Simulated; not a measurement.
**H7NOSi3: a spread of methods and bases**

Aim: run H7NOSi3 under a spread of inputs, and see what each costs and gives.

The runs use an electronic-structure code, Gaussian basis; the settings change from run to run.

**1. The molecule**

The geometry comes from an earlier relaxation with PBE0-D4 in a triple-zeta def2 set; it is a stationary point, not always the lowest conformer.

SMILES `O[Si]N([SiH3])[SiH3]`, 12 atoms, charge 0, spin multiplicity 1.

Atoms are counted from 1 here; the program's logs count them from 0.

Bond lengths: O1–Si2 1.645 Å, O1–H6 0.964 Å, Si2–N3 1.759 Å, N3–Si4 1.742 Å, N3–Si5 1.752 Å, Si4–H7 1.485 Å, Si4–H8 1.485 Å, Si4–H9 1.490 Å, Si5–H10 1.487 Å, Si5–H11 1.487 Å, Si5–H12 1.484 Å. Angles: Si2–O1–H6 122.1°, O1–Si2–N3 105.0°, Si2–N3–Si4 128.3°, Si2–N3–Si5 115.3°, Si4–N3–Si5 116.4°, N3–Si4–H7 110.9°, N3–Si4–H8 110.9°, N3–Si4–H9 110.2°, H7–Si4–H8 108.9°, H7–Si4–H9 108.0°, H8–Si4–H9 108.0°, N3–Si5–H10 110.2°, N3–Si5–H11 110.3°, N3–Si5–H12 108.0°, H10–Si5–H11 108.2°, H10–Si5–H12 110.1°, H11–Si5–H12 110.1°.

Geometry (Å):

```tsv
atom	x (Å)	y (Å)	z (Å)
O1	1.90942	2.02222	0.43270
Si2	0.37816	2.01326	-0.16803
N3	-0.12785	0.32967	-0.10242
Si4	0.77577	-1.04815	0.46377
Si5	-1.74918	0.01131	-0.68400
H6	2.34686	1.21676	0.73022
H7	0.95496	-2.04581	-0.62181
H8	0.08606	-1.69945	1.60666
H9	2.12707	-0.62172	0.92457
H10	-1.70887	-0.95266	-1.81497
H11	-2.57921	-0.57872	0.39896
H12	-2.33621	1.29819	-1.13165
```

**2. BHLYP/def2-TZVPD**

This run has relativity set to none, high accuracy, the search for lower states set to full.

Input file in.yaml:

```yaml
crystal:
  periodic: [false, false, false]
  atoms:
    - {symbol: O, position_ang: [1.909421, 2.022222, 0.432699]}
    - {symbol: Si, position_ang: [0.378156, 2.013260, -0.168035]}
    - {symbol: N, position_ang: [-0.127848, 0.329669, -0.102416]}
    - {symbol: Si, position_ang: [0.775775, -1.048153, 0.463767]}
    - {symbol: Si, position_ang: [-1.749177, 0.011307, -0.683995]}
    - {symbol: H, position_ang: [2.346864, 1.216756, 0.730220]}
    - {symbol: H, position_ang: [0.954965, -2.045805, -0.621813]}
    - {symbol: H, position_ang: [0.086063, -1.699453, 1.606664]}
    - {symbol: H, position_ang: [2.127072, -0.621716, 0.924569]}
    - {symbol: H, position_ang: [-1.708865, -0.952656, -1.814968]}
    - {symbol: H, position_ang: [-2.579212, -0.578718, 0.398959]}
    - {symbol: H, position_ang: [-2.336213, 1.298187, -1.131650]}
basis:
  gaussian: {orbitals: def2-TZVPD}
hamiltonian: {xc: {name: BHLYP}, pseudopotentials: {relativity: none}}
accuracy: high
scf: {lower_state_search: full}
output: {forces: true}
```

The run is started by

```bash
> dft run in.yaml --threads 4 --pin off --events-out ev --progress --plain --max-ram 10444MiB
```

Output (excerpt; [...] marks lines left out):

```text
Functional definition: BHLYP
  name "BHLYP"
  cite "Becke, J. Chem. Phys. 98, 1372 (1993) doi:10.1063/1.464304"
  cite "Becke, Phys. Rev. A 38, 3098 (1988) doi:10.1103/PhysRevA.38.3098"
  cite "Lee, Yang & Parr, Phys. Rev. B 37, 785 (1988) doi:10.1103/PhysRevB.37.785"
[...]
4558 factors; integrals over basis functions are off by at most 3.7e-9 eV
[...]
mean field -27286.68902056 eV, -1002.7673259234 hartree, gradient 3.7e-8 eV, S^2 0.000000; 0 other end points of the search recorded, 0 dependent functions left out
[...]
reference -27286.68905502 eV, -1002.7673271899 hartree; 32, 32 occupied and 237, 237 virtual orbitals, 4558 factors
Total energy: -27286.68905502 eV, -1002.7673271899 hartree
Atom 0 at     1.909421     2.022222     0.432699 Å, force    -0.076254    -0.487260     0.044177 eV/Å
Atom 1 at     0.378156     2.013260    -0.168035 Å, force     0.262719    -0.174199     0.132038 eV/Å
Atom 2 at    -0.127848     0.329669    -0.102416 Å, force    -0.049299    -0.001690    -0.019817 eV/Å
Atom 3 at     0.775775    -1.048153     0.463767 Å, force     0.095187    -0.028449     0.043520 eV/Å
Atom 4 at    -1.749177     0.011307    -0.683995 Å, force    -0.078160     0.025010    -0.036933 eV/Å
Atom 5 at     2.346864     1.216756     0.730220 Å, force    -0.181293     0.486896    -0.146731 eV/Å
Atom 6 at     0.954965    -2.045805    -0.621813 Å, force    -0.039891     0.169312     0.193626 eV/Å
Atom 7 at     0.086063    -1.699453     1.606664 Å, force     0.115767     0.105940    -0.207284 eV/Å
Atom 8 at     2.127072    -0.621716     0.924569 Å, force    -0.254483    -0.096860    -0.084141 eV/Å
Atom 9 at    -1.708865    -0.952656    -1.814968 Å, force    -0.016297     0.165779     0.198674 eV/Å
Atom 10 at    -2.579212    -0.578718     0.398959 Å, force     0.139388     0.099326    -0.194631 eV/Å
Atom 11 at    -2.336213     1.298187    -1.131650 Å, force     0.082615    -0.263803     0.077501 eV/Å
Dipole moment:    -0.009103    -0.405814     0.059292 e Å
```

Wall time 16 s (4 threads of Intel Xeon 6975P-C, shared host); peak memory 2.3 GiB.

Largest force 0.540 eV/Å, dipole 1.97 D.

**3. rPW86-PBE/aug-pcseg-2**

Options: D3(BJ) with three-body dispersion.

Edit in.yaml of step 2 so:

```diff
@@ -16,6 +16,4 @@
 basis:
-  gaussian: {orbitals: def2-TZVPD}
-hamiltonian: {xc: {name: BHLYP}, pseudopotentials: {relativity: none}}
-accuracy: high
-scf: {lower_state_search: full}
+  gaussian: {orbitals: aug-pcseg-2}
+hamiltonian: {xc: {name: rPW86-PBE}, dispersion: d3bjatm}
 output: {forces: true}
```

Same command.

Output (excerpt; [...] marks lines left out):

```text
Functional definition: rPW86-PBE
  name "rPW86-PBE"
  cite "Murray, Lee & Langreth, J. Chem. Theory Comput. 5, 2754 (2009) doi:10.1021/ct900365q"
  cite "Perdew, Burke & Ernzerhof, Phys. Rev. Lett. 77, 3865 (1996) doi:10.1103/PhysRevLett.77.3865"
  parent pbe
[...]
1808 factors; their error is unknown
[...]
mean field -27320.67508686 eV, -1004.0162908235 hartree, gradient 2.5e-5 eV, S^2 0.000000; 0 other end points of the search recorded, 0 dependent functions left out
[...]
reference -27320.67526836 eV, -1004.0162974935 hartree; 32, 32 occupied and 371, 371 virtual orbitals, 1808 factors
Total energy: -27321.03365754 eV, -1004.0294680530 hartree
Atom 0 at     1.909421     2.022222     0.432699 Å, force     0.497218     0.427198     0.127182 eV/Å
Atom 1 at     0.378156     2.013260    -0.168035 Å, force    -0.468859     0.514304    -0.264189 eV/Å
Atom 2 at    -0.127848     0.329669    -0.102416 Å, force    -0.058757    -0.048295    -0.016503 eV/Å
Atom 3 at     0.775775    -1.048153     0.463767 Å, force     0.202592    -0.359995     0.137158 eV/Å
Atom 4 at    -1.749177     0.011307    -0.683995 Å, force    -0.399682    -0.106609    -0.140429 eV/Å
Atom 5 at     2.346864     1.216756     0.730220 Å, force     0.255049    -0.372587     0.158676 eV/Å
Atom 6 at     0.954965    -2.045805    -0.621813 Å, force     0.012663    -0.045333    -0.043202 eV/Å
Atom 7 at     0.086063    -1.699453     1.606664 Å, force    -0.024011    -0.031818     0.050166 eV/Å
Atom 8 at     2.127072    -0.621716     0.924569 Å, force     0.067759     0.037850     0.020791 eV/Å
Atom 9 at    -1.708865    -0.952656    -1.814968 Å, force    -0.008336    -0.038557    -0.050879 eV/Å
Atom 10 at    -2.579212    -0.578718     0.398959 Å, force    -0.043326    -0.023307     0.041110 eV/Å
Atom 11 at    -2.336213     1.298187    -1.131650 Å, force    -0.032310     0.047149    -0.019883 eV/Å
Dipole moment:     0.002270    -0.375059     0.058985 e Å
```

Run time: 8.5 s. Hardware: 4 threads of Intel Xeon 6975P-C, shared host; peak memory 0.97 GiB.

Largest force 0.744 eV/Å, dipole 1.82 D.

**4. PBE0-DH/cc-pVTZ**

This run has multiplicity 3, atoms shaken by 0.03 Å.

Input file in.yaml:

```yaml
crystal:
  periodic: [false, false, false]
  atoms:
    - {symbol: O, position_ang: [1.884489, 2.028985, 0.477746]}
    - {symbol: Si, position_ang: [0.366082, 2.034079, -0.137277]}
    - {symbol: N, position_ang: [-0.153840, 0.329826, -0.110649]}
    - {symbol: Si, position_ang: [0.747240, -1.081229, 0.488118]}
    - {symbol: Si, position_ang: [-1.830197, -0.011317, -0.677305]}
    - {symbol: H, position_ang: [2.343870, 1.191432, 0.710091]}
    - {symbol: H, position_ang: [0.967238, -2.083083, -0.564401]}
    - {symbol: H, position_ang: [0.141958, -1.664508, 1.581403]}
    - {symbol: H, position_ang: [2.176219, -0.579883, 0.944175]}
    - {symbol: H, position_ang: [-1.664476, -0.945015, -1.819885]}
    - {symbol: H, position_ang: [-2.587052, -0.581147, 0.387220]}
    - {symbol: H, position_ang: [-2.364718, 1.310101, -1.095255]}
basis:
  gaussian: {orbitals: cc-pVTZ}
magnetization: {spin_polarized: true, initial_magnetization: 2}
hamiltonian: {xc: {name: PBE0-DH}}
output: {forces: true}
```

Launched as before.

Output (excerpt; [...] marks lines left out):

```text
Functional definition: PBE0-DH
  name "PBE0-DH"
  cite "Brémond & Adamo, J. Chem. Phys. 135, 024106 (2011) doi:10.1063/1.3604569"
  cite "Perdew, Burke & Ernzerhof, Phys. Rev. Lett. 77, 3865 (1996) doi:10.1103/PhysRevLett.77.3865"
[...]
1504 factors; integrals over basis functions are off by at most 1.1e-3 eV
[...]
mean field -27266.11541243 eV, -1002.0112597698 hartree, gradient 3.4e-6 eV, S^2 2.003020; 0 other end points of the search recorded, 0 dependent functions left out
17 core orbitals not correlated: weight in the atoms' cores, before any rotation towards them, 1.000 or more for the frozen orbitals, at most 0.000 for the correlated occupied ones
reference -27266.11543723 eV, -1002.0112606814 hartree; 16, 14 occupied and 227, 229 virtual orbitals, 1504 factors
second order -26.29890119 eV of doubles, -0.00000000 eV of singles
[...]
Atom 2 at    -0.153840     0.329826    -0.110649 Å, force    -1.034431    -0.593070    -0.087518 eV/Å
Atom 3 at     0.747240    -1.081229     0.488118 Å, force     1.960728     2.859700    -1.637220 eV/Å
Atom 4 at    -1.830197    -0.011317    -0.677305 Å, force     2.288019     0.921673    -0.561277 eV/Å
Atom 5 at     2.343870     1.191432     0.710091 Å, force    -0.943384     1.086101    -0.479466 eV/Å
Atom 6 at     0.967238    -2.083083    -0.564401 Å, force    -0.066041    -0.156312    -0.209377 eV/Å
Atom 7 at     0.141958    -1.664508     1.581403 Å, force    -1.119186    -1.003664     1.840778 eV/Å
Atom 8 at     2.176219    -0.579883     0.944175 Å, force    -1.174867    -0.529719    -0.353619 eV/Å
Atom 9 at    -1.664476    -0.945015    -1.819885 Å, force    -0.371930    -0.019746     0.010450 eV/Å
Atom 10 at    -2.587052    -0.581147     0.387220 Å, force    -0.761633    -0.516436     0.762244 eV/Å
Atom 11 at    -2.364718     1.310101    -1.095255 Å, force    -0.159311    -0.121658    -0.051660 eV/Å
Dipole moment:    -0.204954    -0.341758     0.006988 e Å
```

It took 16 s on 4 threads of Intel Xeon 6975P-C, shared host; peak memory 1.3 GiB.

Largest force 3.834 eV/Å, dipole 1.91 D, ⟨S²⟩ 2.003.

**5. PBE0-DH/def2-TZVPD**

Set apart from the defaults: multiplicity 3, atoms shaken by 0.15 Å.

Input file in.yaml:

```yaml
crystal:
  periodic: [false, false, false]
  atoms:
    - {symbol: O, position_ang: [2.026229, 1.873379, 0.548138]}
    - {symbol: Si, position_ang: [0.266828, 2.116156, 0.099452]}
    - {symbol: N, position_ang: [0.022896, 0.124835, -0.020316]}
    - {symbol: Si, position_ang: [0.949010, -1.377580, 0.408118]}
    - {symbol: Si, position_ang: [-1.613483, -0.427348, -0.669855]}
    - {symbol: H, position_ang: [2.256307, 1.234138, 0.643112]}
    - {symbol: H, position_ang: [0.927784, -1.853119, -0.555980]}
    - {symbol: H, position_ang: [0.061223, -1.712489, 1.550864]}
    - {symbol: H, position_ang: [2.239630, -0.786713, 1.019812]}
    - {symbol: H, position_ang: [-1.933014, -1.107586, -1.620685]}
    - {symbol: H, position_ang: [-2.447375, -0.587031, 0.581574]}
    - {symbol: H, position_ang: [-2.335499, 1.230068, -1.233477]}
basis:
  gaussian: {orbitals: def2-TZVPD}
magnetization: {spin_polarized: true, initial_magnetization: 2}
hamiltonian: {xc: {name: PBE0-DH}}
output: {forces: true}
```

Same command.

Output (excerpt; [...] marks lines left out):

```text
Functional definition: PBE0-DH
  name "PBE0-DH"
  cite "Brémond & Adamo, J. Chem. Phys. 135, 024106 (2011) doi:10.1063/1.3604569"
  cite "Perdew, Burke & Ernzerhof, Phys. Rev. Lett. 77, 3865 (1996) doi:10.1103/PhysRevLett.77.3865"
[...]
1794 factors; integrals over basis functions are off by at most 1.1e-3 eV
[...]
mean field -27255.10881794 eV, -1001.6067748828 hartree, gradient 4.9e-6 eV, S^2 2.005025; 4 other end points of the search recorded, 0 dependent functions left out
17 core orbitals not correlated: weight in the atoms' cores, before any rotation towards them, 1.000 or more for the frozen orbitals, at most 0.000 for the correlated occupied ones
reference -27255.10884883 eV, -1001.6067760183 hartree; 16, 14 occupied and 236, 238 virtual orbitals, 1794 factors
second order -26.17640866 eV of doubles, -0.00000000 eV of singles
[...]
Atom 2 at     0.022896     0.124835    -0.020316 Å, force    -1.890941     0.823286    -1.805733 eV/Å
Atom 3 at     0.949010    -1.377580     0.408118 Å, force    -0.071208    12.948901    18.274885 eV/Å
Atom 4 at    -1.613483    -0.427348    -0.669855 Å, force     1.794884    10.644497     8.290799 eV/Å
Atom 5 at     2.256307     1.234138     0.643112 Å, force    13.188822   -38.449808     5.566704 eV/Å
Atom 6 at     0.927784    -1.853119    -0.555980 Å, force     0.109470    -9.762130   -17.176599 eV/Å
Atom 7 at     0.061223    -1.712489     1.550864 Å, force     0.313263    -1.192653    -0.108964 eV/Å
Atom 8 at     2.239630    -0.786713     1.019812 Å, force    -0.468244    -1.081420    -0.605868 eV/Å
Atom 9 at    -1.933014    -1.107586    -1.620685 Å, force    -1.597038    -5.677660    -7.032217 eV/Å
Atom 10 at    -2.447375    -0.587031     0.581574 Å, force     0.126180    -0.581036    -0.646575 eV/Å
Atom 11 at    -2.335499     1.230068    -1.233477 Å, force     1.177429    -2.472827     0.791880 eV/Å
Dipole moment:    -0.017550    -0.617051    -0.135424 e Å
```

It took 45 s on 4 threads of Intel Xeon 6975P-C, shared host; peak memory 1.5 GiB.

Largest force 44.003 eV/Å, dipole 3.04 D, ⟨S²⟩ 2.005.

**6. rPW86-PBE/def2-mTZVPP**

Options: atoms shaken by 0.15 Å, D3(BJ) with three-body dispersion.

Input file in.yaml:

```yaml
crystal:
  periodic: [false, false, false]
  atoms:
    - {symbol: O, position_ang: [1.962612, 2.126614, 0.457863]}
    - {symbol: Si, position_ang: [0.370706, 2.160422, -0.083202]}
    - {symbol: N, position_ang: [-0.267902, 0.516422, 0.035276]}
    - {symbol: Si, position_ang: [0.871523, -1.098752, 0.499446]}
    - {symbol: Si, position_ang: [-1.769191, -0.146960, -0.958339]}
    - {symbol: H, position_ang: [2.443079, 1.306619, 0.862402]}
    - {symbol: H, position_ang: [0.862418, -1.856134, -0.819630]}
    - {symbol: H, position_ang: [0.196360, -1.368266, 1.844195]}
    - {symbol: H, position_ang: [2.144378, -0.730661, 0.994463]}
    - {symbol: H, position_ang: [-1.687924, -0.998564, -1.958920]}
    - {symbol: H, position_ang: [-2.564750, -0.690195, 0.313522]}
    - {symbol: H, position_ang: [-2.353286, 1.141190, -1.049370]}
basis:
  gaussian: {orbitals: def2-mTZVPP}
hamiltonian: {xc: {name: rPW86-PBE}, dispersion: d3bjatm}
output: {forces: true}
```

Launched as before.

Output (excerpt; [...] marks lines left out):

```text
Functional definition: rPW86-PBE
  name "rPW86-PBE"
  cite "Murray, Lee & Langreth, J. Chem. Theory Comput. 5, 2754 (2009) doi:10.1021/ct900365q"
  cite "Perdew, Burke & Ernzerhof, Phys. Rev. Lett. 77, 3865 (1996) doi:10.1103/PhysRevLett.77.3865"
  parent pbe
[...]
1443 factors; their error is unknown
[...]
mean field -27317.07437064 eV, -1003.8839669430 hartree, gradient 2.6e-5 eV, S^2 0.000000; 0 other end points of the search recorded, 0 dependent functions left out
[...]
reference -27317.07450205 eV, -1003.8839717722 hartree; 32, 32 occupied and 132, 132 virtual orbitals, 1443 factors
Total energy: -27317.42305572 eV, -1003.8967808833 hartree
Atom 0 at     1.962612     2.126614     0.457863 Å, force     1.185494    -1.576096     1.040743 eV/Å
Atom 1 at     0.370706     2.160422    -0.083202 Å, force    -0.415764    -0.374815    -0.201520 eV/Å
Atom 2 at    -0.267902     0.516422     0.035276 Å, force     1.189605    -2.908272    -1.212469 eV/Å
Atom 3 at     0.871523    -1.098752     0.499446 Å, force    -3.232379     2.500690    -0.177627 eV/Å
Atom 4 at    -1.769191    -0.146960    -0.958339 Å, force     0.583904     3.153671     7.406826 eV/Å
Atom 5 at     2.443079     1.306619     0.862402 Å, force    -1.146135     1.618886    -0.941264 eV/Å
Atom 6 at     0.862418    -1.856134    -0.819630 Å, force     0.038691    -0.233037     0.881885 eV/Å
Atom 7 at     0.196360    -1.368266     1.844195 Å, force     0.055344    -0.867095    -0.869690 eV/Å
Atom 8 at     2.144378    -0.730661     0.994463 Å, force     1.662365     0.394042    -0.020003 eV/Å
Atom 9 at    -1.687924    -0.998564    -1.958920 Å, force     0.550812    -2.633102    -3.373469 eV/Å
Atom 10 at    -2.564750    -0.690195     0.313522 Å, force     0.476645    -0.182815    -1.462213 eV/Å
Atom 11 at    -2.353286     1.141190    -1.049370 Å, force    -0.948583     1.107944    -1.071201 eV/Å
Dipole moment:     0.065409    -0.799992    -0.158312 e Å
```

Wall time 2.2 s (4 threads of Intel Xeon 6975P-C, shared host).

Largest force 8.071 eV/Å, dipole 3.93 D.

**7. B3LYP/6-31++G****

Set apart from the defaults: atoms shaken by 0.03 Å, D3(BJ) dispersion.

Input file in.yaml:

```yaml
crystal:
  periodic: [false, false, false]
  atoms:
    - {symbol: O, position_ang: [1.880292, 2.083587, 0.476463]}
    - {symbol: Si, position_ang: [0.394636, 2.045009, -0.159826]}
    - {symbol: N, position_ang: [-0.150518, 0.388444, -0.088671]}
    - {symbol: Si, position_ang: [0.786744, -1.107824, 0.543646]}
    - {symbol: Si, position_ang: [-1.779880, 0.058718, -0.722931]}
    - {symbol: H, position_ang: [2.370481, 1.161971, 0.739543]}
    - {symbol: H, position_ang: [0.992365, -2.012419, -0.649846]}
    - {symbol: H, position_ang: [0.158477, -1.667652, 1.597273]}
    - {symbol: H, position_ang: [2.150393, -0.636977, 0.887212]}
    - {symbol: H, position_ang: [-1.765171, -0.946796, -1.858335]}
    - {symbol: H, position_ang: [-2.634174, -0.573081, 0.446580]}
    - {symbol: H, position_ang: [-2.414532, 1.282848, -1.119746]}
basis:
  gaussian: {orbitals: "6-31++G**"}
hamiltonian: {xc: {name: B3LYP}, dispersion: d3bj}
output: {forces: true}
```

Same command.

Output (excerpt; [...] marks lines left out):

```text
Functional definition: B3LYP
  name "B3LYP"
  cite "Stephens, Devlin, Chabalowski & Frisch, J. Phys. Chem. 98, 11623 (1994) doi:10.1021/j100096a001"
  cite "Becke, Phys. Rev. A 38, 3098 (1988) doi:10.1103/PhysRevA.38.3098"
  cite "Lee, Yang & Parr, Phys. Rev. B 37, 785 (1988) doi:10.1103/PhysRevB.37.785"
  cite "Vosko, Wilk & Nusair, Can. J. Phys. 58, 1200 (1980) doi:10.1139/p80-159"
[...]
1306 factors; integrals over basis functions are off by at most 1.2e-3 eV
[...]
mean field -27285.78437153 eV, -1002.7340806848 hartree, gradient 7.7e-5 eV, S^2 0.000000; 0 other end points of the search recorded, 0 dependent functions left out
[...]
reference -27285.78475429 eV, -1002.7340947509 hartree; 32, 32 occupied and 117, 117 virtual orbitals, 1306 factors
Total energy: -27286.42844678 eV, -1002.7577500138 hartree
[...]
Atom 2 at    -0.150518     0.388444    -0.088671 Å, force     0.407177    -1.884213     0.430745 eV/Å
Atom 3 at     0.786744    -1.107824     0.543646 Å, force     0.791131     2.683977    -4.011837 eV/Å
Atom 4 at    -1.779880     0.058718    -0.722931 Å, force    -0.181109    -1.683558     1.267765 eV/Å
Atom 5 at     2.370481     1.161971     0.739543 Å, force    -1.590675     3.142328    -0.804214 eV/Å
Atom 6 at     0.992365    -2.012419    -0.649846 Å, force    -0.221209     0.074770     0.555599 eV/Å
Atom 7 at     0.158477    -1.667652     1.597273 Å, force    -1.474955    -1.402720     2.481615 eV/Å
Atom 8 at     2.150393    -0.636977     0.887212 Å, force     0.063302     0.027454     0.248920 eV/Å
Atom 9 at    -1.765171    -0.946796    -1.858335 Å, force     0.075220     0.393174     0.380428 eV/Å
Atom 10 at    -2.634174    -0.573081     0.446580 Å, force     0.690397     0.460841    -1.029900 eV/Å
Atom 11 at    -2.414532     1.282848    -1.119746 Å, force    -0.302937     0.795457    -0.331094 eV/Å
Dipole moment:     0.061157    -0.614490     0.122398 e Å
```

It took 1.7 s on 4 threads of Intel Xeon 6975P-C, shared host.

Largest force 4.891 eV/Å, dipole 3.02 D.

[end of part 1 of 2]
